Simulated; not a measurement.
**F2H4OSi2: a short trajectory**

What does F2H4OSi2 do in its first 50 fs with a Nosé-Hoover thermostat, with the temperature set to 700 K?

Program: an electronic-structure code, Gaussian basis. Level of theory: PBE/6-31G* with D4 dispersion. These are calculated values, not measurements.

**1. The geometry**

An earlier PBE0-D4 in a triple-zeta def2 set relaxation fixed the geometry.

SMILES `F[SiH](F)O[SiH3]`, 9 atoms, charge 0, spin multiplicity 1.

Atoms are counted from 1 here; the program's logs count them from 0.

Bond lengths: F1–Si2 1.582 Å, Si2–F3 1.582 Å, Si2–O4 1.599 Å, Si2–H6 1.464 Å, O4–Si5 1.645 Å, Si5–H7 1.481 Å, Si5–H8 1.483 Å, Si5–H9 1.483 Å. Angles: F1–Si2–F3 106.6°, F1–Si2–O4 110.0°, F1–Si2–H6 109.5°, F3–Si2–O4 110.0°, F3–Si2–H6 109.5°, O4–Si2–H6 111.1°, Si2–O4–Si5 153.2°, O4–Si5–H7 107.6°, O4–Si5–H8 109.5°, O4–Si5–H9 109.5°, H7–Si5–H8 110.1°, H7–Si5–H9 110.1°, H8–Si5–H9 109.9°.

**2. Dynamics**

File in.yaml:

```yaml
crystal:
  periodic: [false, false, false]
  atoms:
    - {symbol: F, position_ang: [-1.121171, 1.581541, 1.457894]}
    - {symbol: Si, position_ang: [-1.359508, 0.734497, 0.143377]}
    - {symbol: F, position_ang: [-1.297576, 1.750715, -1.067293]}
    - {symbol: O, position_ang: [-0.214911, -0.371873, -0.010698]}
    - {symbol: Si, position_ang: [1.351536, -0.853143, -0.152543]}
    - {symbol: H, position_ang: [-2.685731, 0.117153, 0.194655]}
    - {symbol: H, position_ang: [1.359212, -2.331347, -0.246793]}
    - {symbol: H, position_ang: [2.114232, -0.413696, 1.040930]}
    - {symbol: H, position_ang: [1.942318, -0.260248, -1.376730]}
basis:
  gaussian: {orbitals: "6-31G*"}
hamiltonian: {xc: {name: PBE}, dispersion: d4}
md: {timestep: 1 fs, n_steps: 50, ensemble: nvt_nose_hoover, temperature: 700, initial_velocities: maxwell_boltzmann, seed: 622}
```

Command:

```bash
> dft run in.yaml --threads 4 --pin off --events-out ev --progress --plain --max-ram 10444MiB
```

Standard output, cut to the lines that bear on the results:

```text
Functional definition: PBE
  name "PBE"
  cite "Perdew, Burke & Ernzerhof, Phys. Rev. Lett. 77, 3865 (1996) doi:10.1103/PhysRevLett.77.3865"
  parent pbe
[...]
979 factors; their error is unknown
[...]
mean field -23289.56586137 eV, -855.8757591706 hartree, gradient 1.1e-5 eV, S^2 0.000000; 0 other end points of the search recorded, 0 dependent functions left out
[...]
reference -23289.56590345 eV, -855.8757607171 hartree; 29, 29 occupied and 62, 62 virtual orbitals, 979 factors
md step     0: t =     0.00 fs  T =   700.0 K  F+E_penalty+E_count = -23289.75421964 eV  E_kin = 0.633374 eV  conserved = -23289.12084564 eV  (26 SCF iters)
[...]
md step    12: t =    12.00 fs  T =   311.9 K  F+E_penalty+E_count = -23289.39394878 eV  E_kin = 0.282243 eV  conserved = -23289.11299837 eV  (28 SCF iters, 3 dispersion substeps)
[...]
md step    24: t =    24.00 fs  T =   323.4 K  F+E_penalty+E_count = -23289.40053378 eV  E_kin = 0.292588 eV  conserved = -23289.11548003 eV  (29 SCF iters, 3 dispersion substeps)
[...]
md step    36: t =    36.00 fs  T =   571.3 K  F+E_penalty+E_count = -23289.61722199 eV  E_kin = 0.516918 eV  conserved = -23289.11860787 eV  (27 SCF iters, 3 dispersion substeps)
[...]
md step    48: t =    48.00 fs  T =   333.8 K  F+E_penalty+E_count = -23289.37711830 eV  E_kin = 0.302042 eV  conserved = -23289.11178936 eV  (27 SCF iters, 3 dispersion substeps)
[...]
md step    49: t =    49.00 fs  T =   308.1 K  F+E_penalty+E_count = -23289.35142894 eV  E_kin = 0.278757 eV  conserved = -23289.11054462 eV  (28 SCF iters, 3 dispersion substeps)
[...]
md step    50: t =    50.00 fs  T =   365.3 K  F+E_penalty+E_count = -23289.40491739 eV  E_kin = 0.330532 eV  conserved = -23289.11351309 eV  (25 SCF iters, 3 dispersion substeps)
Total energy: -23289.40495988 eV, -855.8698461501 hartree
Atom 0 at    -1.194268     1.648881     1.503088 Å, force     0.502301    -0.302938    -1.047739 eV/Å
Atom 1 at    -1.281053     0.749929     0.125186 Å, force    -3.758204     1.958708     1.355925 eV/Å
Atom 2 at    -1.492457     1.790151    -1.127024 Å, force     0.596965    -0.741114     0.705638 eV/Å
Atom 3 at    -0.128935    -0.303491     0.020794 Å, force     1.746103    -1.043562    -0.505159 eV/Å
Atom 4 at     1.399630    -0.963441    -0.148311 Å, force    -0.768666     0.498298     0.635401 eV/Å
Atom 5 at    -2.613347     0.024139     0.382710 Å, force     0.749482     0.235170    -0.545475 eV/Å
Atom 6 at     1.281112    -2.096176    -1.009235 Å, force    -0.143501    -1.289726    -0.579626 eV/Å
Atom 7 at     1.910976    -1.193162     1.195887 Å, force     0.228256    -0.405445     0.651527 eV/Å
Atom 8 at     2.311485    -0.077636    -0.794221 Å, force     0.847263     1.090609    -0.670494 eV/Å
Dipole moment:     0.379261    -0.411177    -0.114211 e Å
```

It took 49 s on 4 threads of Intel Xeon Platinum 8375C at 2.90GHz, shared host; peak memory 0.42 GiB.

**3. The trajectory**

Every 4 steps, with energies from the start:

```
time (fs)  T (K)  potential (meV)  conserved (meV)  Si5–H9 (Å)
      0.0    700              0.0             0.00       1.483
      4.0    444            239.6             7.44       1.430
      8.0    395            280.7             4.38       1.554
     12.0    312            360.3             7.85       1.585
     16.0    500            186.1             1.98       1.462
     20.0    395            285.6             4.94       1.442
     24.0    323            353.7             5.37       1.567
     28.0    323            356.7             5.96       1.563
     32.0    424            268.6             5.54       1.436
     36.0    571            137.0             2.24       1.463
     40.0    444            264.1             7.45       1.589
     44.0    525            191.3             3.08       1.557
     48.0    334            377.1             9.06       1.427
```

Positions (Å) and forces (eV/Å) at 50.0 fs:

```xyz
9

F    -1.194    1.649    1.503    0.502   -0.303   -1.048
Si   -1.281    0.750    0.125   -3.758    1.959    1.356
F    -1.492    1.790   -1.127    0.597   -0.741    0.706
O    -0.129   -0.303    0.021    1.746   -1.044   -0.505
Si    1.400   -0.963   -0.148   -0.769    0.498    0.635
H    -2.613    0.024    0.383    0.749    0.235   -0.545
H     1.281   -2.096   -1.009   -0.144   -1.290   -0.580
H     1.911   -1.193    1.196    0.228   -0.405    0.652
H     2.311   -0.078   -0.794    0.847    1.091   -0.670
```

**4. Summary of results**

| quantity | value |
| --- | --- |
| length | 50 steps of 1.0 fs |
| temperature, first and last frame | 700, 365 K |
| temperature, second half | mean 428 K, from 211 to 617 K |
| swing of the potential | 460 meV |
| largest change of the conserved energy | 10.30 meV |
| range of Si5–H9 | 1.418 to 1.600 Å |

The temperature starts at 700 K and ranges from 211 to 700 K; in so small a system it swings widely. The conserved energy moves by 10.30 meV, 2.2 % of the potential's swing, so the step is short enough for this stretch. Si5–H9 swings as far as any bond, by 0.18 Å; no bond breaks. A run of 50 fs gives no averages.
